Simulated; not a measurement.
# YFe2 (Fd-3m): from the first guess to the electronic structure, part 2 of 2

What volume does YFe2 (Fd-3m) take, and is it a metal or an insulator at this level? The pressure is brought towards zero step by step, and the electronic structure follows.

DFT PBE, scalar-relativistic, plane waves, PAW. The steps go on from the part before. Spin polarisation is switched off on purpose; where the compound carries moments, volume, stiffness and gap are then not the real material's.

**4. Stepping to 15.145 Å³/atom**

input.yaml

```yaml
crystal:
  lattice:
    - [0.0, 3.5683170363, 3.5683170363]
    - [3.5683170363, 0.0, 3.5683170363]
    - [3.5683170363, 3.5683170363, 0.0]
  atoms:
    - { symbol: "Y", position: [0.25, 0.25, 0.25] }
    - { symbol: "Y", position: [0.0, 0.0, 0.0] }
    - { symbol: Fe, position: [0.625, 0.625, 0.625] }
    - { symbol: Fe, position: [0.125, 0.625, 0.625] }
    - { symbol: Fe, position: [0.625, 0.125, 0.625] }
    - { symbol: Fe, position: [0.625, 0.625, 0.125] }
basis:
  ecutwfc: 420
  ecutrho_ratio: 4
kpoints:
  mp_grid: { grid: [10, 10, 10] }
hamiltonian:
  xc: pbe
scf:
  occupations: { method: gaussian, width: 0.05 }
output:
  forces: true
  stress: true
  eigenvalues: true
```

Started as:

```sh
dft run input.yaml --threads 1 --pin off --max-ram 2560MiB --backend cpu --events-out ev --progress --plain --runs-dir out
```

Log:

```text
Warning: RAYON_NUM_THREADS=1 ignored (pool sized by the plan → 1); use --threads N
Engine: dft, x86_64-unknown-linux-gnu
Pseudopotentials: kind: paw
Pseudopotential: Y, paw, valence charge 11, recommended cutoff 420 eV (normal), Y.paw
Pseudopotential: Fe, paw, valence charge 16, recommended cutoff 420 eV (normal), Fe.paw
Functional definition: PBE
  parameter kappa = 0.804
  parameter beta = 0.06672455060314922
  exchange = pbe_x(kappa = kappa, mu = beta*pi^2/3)
  correlation = pbe_c(beta = beta)
Crystal: 6 atoms, lattice volume = 90.870 Å³
Basis set: ecut = 420 eV, 1807 PW (Γ), exchange–correlation on 72×72×72 points (8 copies of the dense FFT grid, shifted against one another)
Bands: 52, of which v1, the nominal top of the filled ones, is band 43 counted from 1 (42 counted from 0)
Symmetry: 48 space group operations
Space group: Fd-3m (ITA 227), of the structure as read, at distance tolerance 4.5e-5 Å
k-points: 47 of 1000
Non-local potential: Y, projectors of the file, l = 0: 3, l = 1: 2, l = 2: 2, l = 3: 1
Non-local potential: Fe, projectors of the file, l = 0: 3, l = 1: 2, l = 2: 3, l = 3: 1
PAW form: soft (Blöchl's): semilocal exchange-correlation on the pseudo side does not see the compensation charge
PAW one-centre angular grid: Y, 590 points (default); XC on 64 Gauss nodes
PAW one-centre angular grid: Fe, 590 points (default); XC on 64 Gauss nodes
Initial density: superposition of atomic densities (neutral atoms: chi_scale 0, normalization atom), corrected by the library's trained network
Initial wavefunctions: pseudopotential atomic-orbital guess
Functional: x = pbe(κ = 0.804, μ = 0.2195149727645171), c = pbe(β = 0.06672455060314922)
SCF iter   1: F=—  HF=-25618.672878 eV  |F-HF|=—  |Δ(HF+E_count)|=         —  Δρ=6.30e-3  dr2=9.99e-3  ethr=1.77e-3  ⟨swp⟩=5.7  Hψ=8170  notcnv=0
preconditioner: auto → Kerker (q_TF=auto, 2.703 Å⁻¹)  [metal: Δε(μ)=0.005 eV  Ē_g=7.838 eV  σ=0.050 eV  W_gap=0.06  n_scr=26 (ndim 8)  ℏωp=27.5 eV  f_vac=0.000  D(μ)=15.96/eV (n_scr^D=282)]
SCF iter   2: F=—  HF=-25618.672369 eV  |F-HF|=—  |Δ(HF+E_count)|=   5.09e-4  Δρ=3.47e-3  dr2=3.78e-3  ethr=1.16e-5  ⟨swp⟩=2.0  Hψ=2971  notcnv=0  defer=1
SCF iter   3: F=—  HF=-25618.672041 eV  |F-HF|=—  |Δ(HF+E_count)|=   3.28e-4  Δρ=9.80e-4  dr2=3.24e-4  ethr=4.40e-6  ⟨swp⟩=2.0  Hψ=2774  notcnv=0  defer=1
SCF iter   4: F=—  HF=-25618.671964 eV  |F-HF|=—  |Δ(HF+E_count)|=   7.64e-5  Δρ=2.25e-4  dr2=3.42e-5  ethr=3.77e-7  ⟨swp⟩=1.8  Hψ=2580  notcnv=0  defer=1
SCF iter   5: F=—  HF=-25618.671964 eV  |F-HF|=—  |Δ(HF+E_count)|=   1.24e-7  Δρ=9.77e-5  dr2=9.12e-6  ethr=3.97e-8  ⟨swp⟩=2.0  Hψ=3217  notcnv=0  defer=1
SCF iter   6: F=—  HF=-25618.671964 eV  |F-HF|=—  |Δ(HF+E_count)|=   8.03e-7  Δρ=3.55e-5  dr2=1.41e-6  ethr=1.06e-8  ⟨swp⟩=1.4  Hψ=2439  notcnv=0  defer=1
SCF iter   7: F=—  HF=-25618.671964 eV  |F-HF|=—  |Δ(HF+E_count)|=   5.63e-8  Δρ=2.13e-5  dr2=4.32e-7  ethr=1.63e-9  ⟨swp⟩=1.4  Hψ=2428  notcnv=0  defer=1
SCF iter   8: F=-25618.671963 eV  HF=-25618.671963 eV  |F-HF|=5.88e-9  |Δ(HF+E_count)|=   2.20e-8  Δρ=2.60e-6  dr2=6.57e-9  ethr=1.16e-10  ⟨swp⟩=6.3  Hψ=8908  notcnv=0
SCF 1 converged in 8 iterations: F = -25618.671963 eV  dr2 = 6.57e-9
SCF converged after 8 iterations
Free energy (F): -25618.671963 eV
Harris-Foulkes:  -25618.671963 eV  (|F-HF|=5.88e-9)
Internal energy: -25618.651912 eV  (E = F + TS)
E sigma→0 (E₀):  -25618.661938 eV
Entropy (-TS):   -0.020051 eV (-3.342 meV/atom)
Fermi energy:    16.048209 eV
--- Per-component energies (eV) ---
  E_band       = -1066.848459
  E_kinetic    = 2033.798897
  E_local      = -11155.845632  (includes V_loc(G=0)·N_el)
  E_nonlocal   = 963.522120
  E_hartree    = 4702.044843
  E_xc         = -824.344408
  E_vxc        = -1013.602568  (∫ρ·V_xc dr)
  E_paw        = -11111.886236  (= ΣΔE_a)
  E_vpaw       = -1298.822866  (= ΣTr[D̂ρ^β])
  E_aug_tail   = 0.003058  (compensation charges beyond the density's cutoff)
  E_ewald      = -10225.944553
  E_smearing   = -0.020051  (= −TS)
  E_closure    = 0.000000  (closes the sum)
  Σ components = -25618.671963   (vs F -25618.671963, Δ=0.00e0)
--- Forces (eV/Å), atoms counted from 1 ---
  atom   1  Y     -0.00000000     0.00000000     0.00000000
  atom   2  Y     -0.00000000     0.00000000    -0.00000000
  atom   3  Fe     0.00000000    -0.00000000    -0.00000000
  atom   4  Fe     0.00000000    -0.00000000     0.00000000
  atom   5  Fe     0.00000000    -0.00000000    -0.00000000
  atom   6  Fe     0.00000000    -0.00000000     0.00000000
  max |Σ_I F_I| component: 1.85e-17 eV/Å
--- Stress (GPa, compression-positive) ---
       -0.013346      -0.000000       0.000000
       -0.000000      -0.013346       0.000000
       -0.000000      -0.000000      -0.013346
  P = ⅓ Tr σ = -0.0133 GPa (-0.133 kbar)
--- Band table (eV; the first three rows and the last of 47) ---
  k-point 0: bands = ["-70.5549", "-70.5045", "-70.5045", "-70.5045", "-36.9680", "-36.7116", "-36.7116", "-36.7116", "-36.5593", "-36.5593", "-36.4941", "-36.4941", "-36.4941", "-36.4361", "-36.4361", "-36.4361", "-25.4787", "-25.2213", "-5.8072", "-5.8072", "-5.8072", "-5.2387", "-5.2387", "-5.2387", "9.2886", "12.5875", "12.9587", "12.9587", "12.9587", "14.1522", "14.1522", "14.2138", "14.2138", "14.2138", "15.4870", "15.4870", "15.9239", "15.9239", "15.9239", "16.1080", "16.1080", "16.1220", "16.1220", "16.1220", "16.4859", "16.4859", "16.4859", "17.3121", "17.3173", "17.3173", "17.3173", "18.7248"]
  k-point 1: bands = ["-70.5539", "-70.5054", "-70.5045", "-70.5045", "-36.9625", "-36.7130", "-36.7098", "-36.7098", "-36.5580", "-36.5580", "-36.4986", "-36.4945", "-36.4945", "-36.4387", "-36.4387", "-36.4361", "-25.4739", "-25.2261", "-5.8141", "-5.8141", "-5.8071", "-5.2418", "-5.2311", "-5.2311", "9.4051", "12.6243", "12.9679", "12.9679", "12.9907", "14.1324", "14.1685", "14.1685", "14.2047", "14.2047", "15.4308", "15.4308", "15.7975", "15.9064", "15.9064", "16.0408", "16.0408", "16.1159", "16.1776", "16.1776", "16.3735", "16.5362", "16.5362", "16.9786", "17.3173", "17.4374", "17.4374", "18.6759"]
  k-point 2: bands = ["-70.5514", "-70.5080", "-70.5045", "-70.5045", "-36.9470", "-36.7172", "-36.7050", "-36.7050", "-36.5543", "-36.5543", "-36.5105", "-36.4961", "-36.4961", "-36.4459", "-36.4459", "-36.4361", "-25.4603", "-25.2395", "-5.8313", "-5.8313", "-5.8102", "-5.2461", "-5.2121", "-5.2121", "9.7399", "12.6838", "12.9974", "12.9974", "13.1013", "13.9173", "14.1791", "14.1791", "14.2456", "14.2456", "15.3144", "15.3144", "15.4476", "15.6059", "15.6059", "15.8706", "16.0651", "16.0651", "16.1000", "16.2646", "16.2646", "16.7648", "16.8064", "16.8064", "17.3172", "17.6484", "17.6484", "18.5633"]
  k-point 46: bands = ["-70.5297", "-70.5297", "-70.5045", "-70.5045", "-36.8208", "-36.8208", "-36.6712", "-36.6712", "-36.5488", "-36.5488", "-36.5198", "-36.5198", "-36.4858", "-36.4858", "-36.4621", "-36.4621", "-25.3497", "-25.3497", "-5.9572", "-5.9572", "-5.5294", "-5.5294", "-5.0887", "-5.0887", "11.9990", "11.9990", "13.3330", "13.3330", "13.8646", "13.8646", "14.0028", "14.0028", "14.2742", "14.2742", "14.5105", "14.5105", "14.9378", "14.9378", "15.0799", "15.0799", "15.4973", "15.4973", "15.8107", "15.8107", "16.3893", "16.3893", "17.0624", "17.0624", "18.4434", "18.4434", "18.6739", "18.6739"]
```

Wall time 5.7 s (1 thread of Intel Xeon 6975P-C (Granite Rapids), shared host); peak memory 0.5 GiB.

Read off: volume 15.145 Å³/atom, pressure -0.01 GPa, metallic.

**5. Pressure against volume so far**

```csv
step,level,mesh,relaxed,volume (Å³/atom),pressure (GPa)
2,PBE,10×10×10,nothing,16.539,-10.32
3,PBE,10×10×10,nothing,15.401,-2.29
4,PBE,10×10×10,nothing,15.145,-0.01
```

The cell before and after:

| cell as typed | before | after | change |
| --- | --- | --- | --- |
| a (Å) | 5.197 | 5.046 | -2.9 % |
| b (Å) | 5.197 | 5.046 | -2.9 % |
| c (Å) | 5.197 | 5.046 | -2.9 % |
| volume (Å³/atom) | 16.539 | 15.145 | -8.4 % |
| shortest distance (Å) | 2.598 | 2.523 | -2.9 % |
| space group | Fd-3m | Fd-3m | same |

**6. The electronic structure**

input.yaml: that of step 4 with these lines changed.

```diff
@@ -17,2 +17,7 @@
   mp_grid: { grid: [10, 10, 10] }
+  band_path:
+    path:
+      - [[0.0, 0.0, 0.0], [0.5, 0.0, 0.5], [0.625, 0.25, 0.625]]
+      - [[0.375, 0.375, 0.75], [0.0, 0.0, 0.0], [0.5, 0.5, 0.5], [0.5, 0.25, 0.75], [0.5, 0.0, 0.5]]
+    npoints: 14
 hamiltonian:
@@ -21,2 +26,3 @@
   occupations: { method: gaussian, width: 0.05 }
+  n_extra_bands: 30
 output:
@@ -25 +31,4 @@
   eigenvalues: true
+  populations: true
+  dos: { projected: true, de: 0.02, nscf_kmesh: { grid: [15, 15, 15] } }
+  bader: true
```

Started as:

```sh
dft run input.yaml --threads 1 --pin off --max-ram 2560MiB --backend cpu --events-out ev --progress --plain --runs-dir out
```

Log:

```text
Warning: RAYON_NUM_THREADS=1 ignored (pool sized by the plan → 1); use --threads N
scf.n_extra_bands = 30 over 43 filled bands (N_el = 86.0): the run solves 73 bands
[... 9 set-up lines as earlier in the session ...]
Crystal: 6 atoms, lattice volume = 90.870 Å³
Basis set: ecut = 420 eV, 1807 PW (Γ), exchange–correlation on 72×72×72 points (8 copies of the dense FFT grid, shifted against one another)
Bands: 73, of which v1, the nominal top of the filled ones, is band 43 counted from 1 (42 counted from 0)
[... 2 set-up lines as earlier in the session ...]
k-points: 47 of 1000
[... 8 set-up lines as earlier in the session ...]
SCF iter   1: F=—  HF=-25618.671898 eV  |F-HF|=—  |Δ(HF+E_count)|=         —  Δρ=6.44e-3  dr2=1.22e-2  ethr=1.77e-3  ⟨swp⟩=4.5  Hψ=11843  notcnv=0  defer=363
preconditioner: auto → Kerker (q_TF=auto, 2.703 Å⁻¹)  [metal: Δε(μ)=0.005 eV  Ē_g=14.212 eV  σ=0.050 eV  W_gap=0.06  n_scr=26 (ndim 8)  ℏωp=27.5 eV  f_vac=0.000  D(μ)=15.97/eV (n_scr^D=282)]
SCF iter   2: F=—  HF=-25618.672376 eV  |F-HF|=—  |Δ(HF+E_count)|=   4.77e-4  Δρ=3.47e-3  dr2=3.78e-3  ethr=1.42e-5  ⟨swp⟩=2.0  Hψ=4696  notcnv=0  defer=805
SCF iter   3: F=—  HF=-25618.672015 eV  |F-HF|=—  |Δ(HF+E_count)|=   3.60e-4  Δρ=6.78e-4  dr2=2.16e-4  ethr=4.39e-6  ⟨swp⟩=1.1  Hψ=2488  notcnv=0  defer=805
SCF iter   4: F=—  HF=-25618.671971 eV  |F-HF|=—  |Δ(HF+E_count)|=   4.47e-5  Δρ=1.75e-4  dr2=4.79e-5  ethr=2.52e-7  ⟨swp⟩=1.1  Hψ=2490  notcnv=0  defer=805
SCF iter   5: F=—  HF=-25618.671964 eV  |F-HF|=—  |Δ(HF+E_count)|=   6.22e-6  Δρ=7.66e-5  dr2=3.23e-6  ethr=5.57e-8  ⟨swp⟩=2.0  Hψ=2931  notcnv=0  defer=805
SCF iter   6: F=—  HF=-25618.671963 eV  |F-HF|=—  |Δ(HF+E_count)|=   9.01e-7  Δρ=1.86e-5  dr2=3.58e-7  ethr=3.76e-9  ⟨swp⟩=2.0  Hψ=3354  notcnv=0  defer=805
SCF iter   7: F=—  HF=-25618.671964 eV  |F-HF|=—  |Δ(HF+E_count)|=   3.14e-8  Δρ=1.07e-5  dr2=1.29e-7  ethr=1.16e-10  ⟨swp⟩=10.7  Hψ=17102  notcnv=0
SCF iter   8: F=-25618.671963 eV  HF=-25618.671963 eV  |F-HF|=1.82e-10  |Δ(HF+E_count)|=   1.03e-8  Δρ=1.60e-6  dr2=1.27e-9  ethr=1.16e-10  ⟨swp⟩=3.0  Hψ=7658  notcnv=0
SCF 1 converged in 8 iterations: F = -25618.671963 eV  dr2 = 1.27e-9
NSCF: frozen V_eff on 86 k-points
NSCF: frozen V_eff on 120 k-points
SCF converged after 8 iterations
Free energy (F): -25618.671963 eV
Harris-Foulkes:  -25618.671963 eV  (|F-HF|=1.82e-10)
Internal energy: -25618.651912 eV  (E = F + TS)
E sigma→0 (E₀):  -25618.661938 eV
Entropy (-TS):   -0.020052 eV (-3.342 meV/atom)
Fermi energy:    16.048189 eV
--- Per-component energies (eV) ---
  E_band       = -1066.849833
  E_kinetic    = 2033.799065
  E_local      = -11155.857695  (includes V_loc(G=0)·N_el)
  E_nonlocal   = 963.524960
  E_hartree    = 4702.054988
  E_xc         = -824.344080
  E_vxc        = -1013.602131  (∫ρ·V_xc dr)
  E_paw        = -11111.887655  (= ΣΔE_a)
  E_vpaw       = -1298.824436  (= ΣTr[D̂ρ^β])
  E_aug_tail   = 0.003058  (compensation charges beyond the density's cutoff)
  E_ewald      = -10225.944553
  E_smearing   = -0.020052  (= −TS)
  E_closure    = 0.000000  (closes the sum)
  Σ components = -25618.671963   (vs F -25618.671963, Δ=0.00e0)
--- Forces (eV/Å), atoms counted from 1 ---
  atom   1  Y      0.00000000     0.00000000     0.00000000
  atom   2  Y      0.00000000     0.00000000    -0.00000000
  atom   3  Fe     0.00000000    -0.00000000    -0.00000000
  atom   4  Fe     0.00000000    -0.00000000    -0.00000000
  atom   5  Fe     0.00000000    -0.00000000    -0.00000000
  atom   6  Fe     0.00000000     0.00000000     0.00000000
  max |Σ_I F_I| component: 8.10e-18 eV/Å
--- Stress (GPa, compression-positive) ---
       -0.013186      -0.000000      -0.000000
        0.000000      -0.013186       0.000000
        0.000000       0.000000      -0.013186
  P = ⅓ Tr σ = -0.0132 GPa (-0.132 kbar)
--- Band table (eV; the first three rows and the last of 47) ---
  k-point 0: bands = ["-70.5549", "-70.5045", "-70.5045", "-70.5045", "-36.9680", "-36.7116", "-36.7116", "-36.7116", "-36.5593", "-36.5593", "-36.4941", "-36.4941", "-36.4941", "-36.4361", "-36.4361", "-36.4361", "-25.4787", "-25.2213", "-5.8072", "-5.8072", "-5.8072", "-5.2387", "-5.2387", "-5.2387", "9.2886", "12.5874", "12.9587", "12.9587", "12.9587", "14.1522", "14.1522", "14.2138", "14.2138", "14.2138", "15.4870", "15.4870", "15.9239", "15.9239", "15.9239", "16.1080", "16.1080", "16.1220", "16.1220", "16.1220", "16.4859", "16.4859", "16.4859", "17.3121", "17.3173", "17.3173", "17.3173", "18.7248", "18.7248", "18.7248", "22.4687", "22.4687", "24.3156", "24.7644", "24.7644", "24.7644", "26.0290", "26.0290", "26.0290", "27.0183", "27.0183", "27.0183", "28.6337", "29.2051", "29.2051", "29.2051", "29.3203", "29.3203", "33.9608"]
  k-point 1: bands = ["-70.5540", "-70.5054", "-70.5045", "-70.5045", "-36.9625", "-36.7130", "-36.7098", "-36.7098", "-36.5581", "-36.5581", "-36.4986", "-36.4946", "-36.4946", "-36.4388", "-36.4388", "-36.4361", "-25.4739", "-25.2261", "-5.8141", "-5.8141", "-5.8071", "-5.2418", "-5.2311", "-5.2311", "9.4051", "12.6243", "12.9678", "12.9678", "12.9907", "14.1324", "14.1684", "14.1684", "14.2047", "14.2047", "15.4308", "15.4308", "15.7974", "15.9064", "15.9064", "16.0407", "16.0407", "16.1159", "16.1776", "16.1776", "16.3735", "16.5362", "16.5362", "16.9785", "17.3173", "17.4373", "17.4373", "18.6759", "18.6759", "19.1082", "22.3844", "22.3844", "24.4742", "24.7935", "24.7935", "24.8892", "25.1927", "25.6690", "25.6690", "27.0221", "27.0221", "27.5531", "29.2835", "29.3193", "29.4007", "29.4007", "29.7121", "29.7121", "33.5849"]
  k-point 2: bands = ["-70.5514", "-70.5080", "-70.5045", "-70.5045", "-36.9470", "-36.7172", "-36.7050", "-36.7050", "-36.5543", "-36.5543", "-36.5106", "-36.4961", "-36.4961", "-36.4459", "-36.4459", "-36.4361", "-25.4604", "-25.2395", "-5.8313", "-5.8313", "-5.8102", "-5.2461", "-5.2121", "-5.2121", "9.7399", "12.6838", "12.9974", "12.9974", "13.1013", "13.9173", "14.1791", "14.1791", "14.2456", "14.2456", "15.3144", "15.3144", "15.4476", "15.6059", "15.6059", "15.8706", "16.0651", "16.0651", "16.1000", "16.2646", "16.2646", "16.7648", "16.8064", "16.8064", "17.3172", "17.6484", "17.6484", "18.5633", "18.5633", "19.6970", "22.1917", "22.1917", "23.6335", "24.8201", "24.8995", "24.8995", "24.9395", "24.9395", "25.9906", "27.0748", "27.0748", "27.9893", "29.5623", "29.5623", "29.6533", "30.5709", "30.5709", "30.7305", "32.6547"]
  k-point 46: bands = ["-70.5297", "-70.5297", "-70.5045", "-70.5045", "-36.8208", "-36.8208", "-36.6712", "-36.6712", "-36.5489", "-36.5489", "-36.5198", "-36.5198", "-36.4859", "-36.4859", "-36.4621", "-36.4621", "-25.3497", "-25.3497", "-5.9572", "-5.9572", "-5.5294", "-5.5294", "-5.0887", "-5.0887", "11.9990", "11.9990", "13.3330", "13.3330", "13.8646", "13.8646", "14.0028", "14.0028", "14.2742", "14.2742", "14.5105", "14.5105", "14.9377", "14.9377", "15.0799", "15.0799", "15.4972", "15.4972", "15.8107", "15.8107", "16.3893", "16.3893", "17.0624", "17.0624", "18.4434", "18.4434", "18.6739", "18.6739", "19.8582", "19.8582", "21.1049", "21.1049", "21.3239", "21.3239", "24.4739", "24.4739", "26.7479", "26.7479", "27.3538", "27.3538", "28.0554", "28.0554", "30.1162", "30.1162", "32.0099", "32.0099", "33.0336", "33.0336", "33.1961"]
--- Löwdin populations: 6 sites ---
  site symbol       q [e]
     0      Y     11.0496
     1      Y     11.0496
     2     Fe     15.7935
     3     Fe     15.7935
     4     Fe     15.7935
     5     Fe     15.7935
  spilling = 0.008452 (of n_electrons = 86.000000)
--- Bader charges: 6 sites ---
  site symbol  charge [e]  shift [e]
     0      Y      1.3396     0.0000
     1      Y      1.3396     0.0000
     2     Fe     -0.6699     0.0000
     3     Fe     -0.6699     0.0000
     4     Fe     -0.6697     0.0000
     5     Fe     -0.6697     0.0000
  estimated error of the sums over rays = 3.9e-4 e
```

It took 50 s on 1 thread of Intel Xeon 6975P-C (Granite Rapids), shared host; peak memory 0.73 GiB.

In short: volume 15.145 Å³/atom, pressure -0.01 GPa, no gap.

Levels next to the Fermi level at the named points, in eV from the Fermi level:

| point | filled | empty |
| --- | --- | --- |
| Γ | -0.12 -0.12 -0.12 | 0.06 0.06 0.07 |
| X | -0.95 -0.94 -0.94 | 0.08 0.08 0.12 |
| U | -0.58 -0.22 -0.18 | 0.22 0.41 0.85 |
| K | -0.58 -0.22 -0.18 | 0.22 0.41 0.85 |
| L | -0.87 -0.01 -0.01 | 0.01 0.24 0.24 |
| W | -0.51 -0.27 -0.27 | 0.36 0.36 1.02 |

Bands that cross the Fermi level on the path (counted from 0), with the number of crossings: 39: 5, 40: 5, 41: 5, 42: 4, 43: 4.

States per cell in windows of 1 eV (zero at the Fermi level), total and by projection:

| from | to | total | Fe 3d | Y 4d | Fe 4s |
| --- | --- | --- | --- | --- | --- |
| -7 | -6 | 0.17 | 0.01 | 0.00 | 0.10 |
| -6 | -5 | 0.64 | 0.04 | 0.03 | 0.38 |
| -5 | -4 | 1.20 | 0.16 | 0.19 | 0.70 |
| -4 | -3 | 2.85 | 1.14 | 0.72 | 0.66 |
| -3 | -2 | 7.13 | 4.99 | 1.05 | 0.49 |
| -2 | -1 | 14.65 | 12.17 | 1.51 | 0.39 |
| -1 | 0 | 10.56 | 8.71 | 1.07 | 0.32 |
| 0 | 1 | 8.65 | 7.24 | 0.82 | 0.11 |
| 1 | 2 | 3.95 | 1.78 | 1.47 | 0.09 |
| 2 | 3 | 7.43 | 2.27 | 4.13 | 0.51 |
| 3 | 4 | 1.76 | 0.32 | 0.98 | 0.09 |
| 4 | 5 | 2.10 | 0.28 | 1.24 | 0.14 |
| 5 | 6 | 3.12 | 0.25 | 2.38 | 0.17 |

The projection uses the shells of the potentials' files: it has no valence p orbitals on Fe, so such weight is missing from the shares.

**7. What came out**

The summary covers parts 1 to 2. Changes of volume or cell count from the first structure of part 1.

```
                 quantity                                                                      value
              space group                                                            Fd-3m (No. 227)
        conventional cell  a = 7.137 Å, b = 7.137 Å, c = 7.137 Å, α = 90.00°, β = 90.00°, γ = 90.00°
                   volume                                                             15.145 Å³/atom
                 pressure                                                                  -0.01 GPa
                      gap                                                               none (metal)
states at the Fermi level      about 10 (mean within 0.5 eV; 16 at the level itself) per eV per cell
            Bader charges                                                        Y +1.34; Fe -0.67 e
```

**Reading.** Over the 3 runs shown the cell moved from 16.54 to 15.14 Å³/atom, a change of -8.4 %, where the pressure is zero within 0.01 GPa. There is no gap at this level of theory; the largest share of the states at the Fermi level is Fe 3d (94 % of the projected weight). Y gives up the most charge, +1.34 e by Bader's partition. Against the measured lattice constant a of YFe2, 7.357 Å (300 K; powder; “Origin of the metamagnetic transitions in Y1-xErxFe2(H,D)4.2 compounds”, 2020, arxiv:2007.11672), the calculated 7.137 Å is off by -3.0 %. The calculation is for 0 K without zero-point motion. Spin polarisation wasn't allowed in this run.
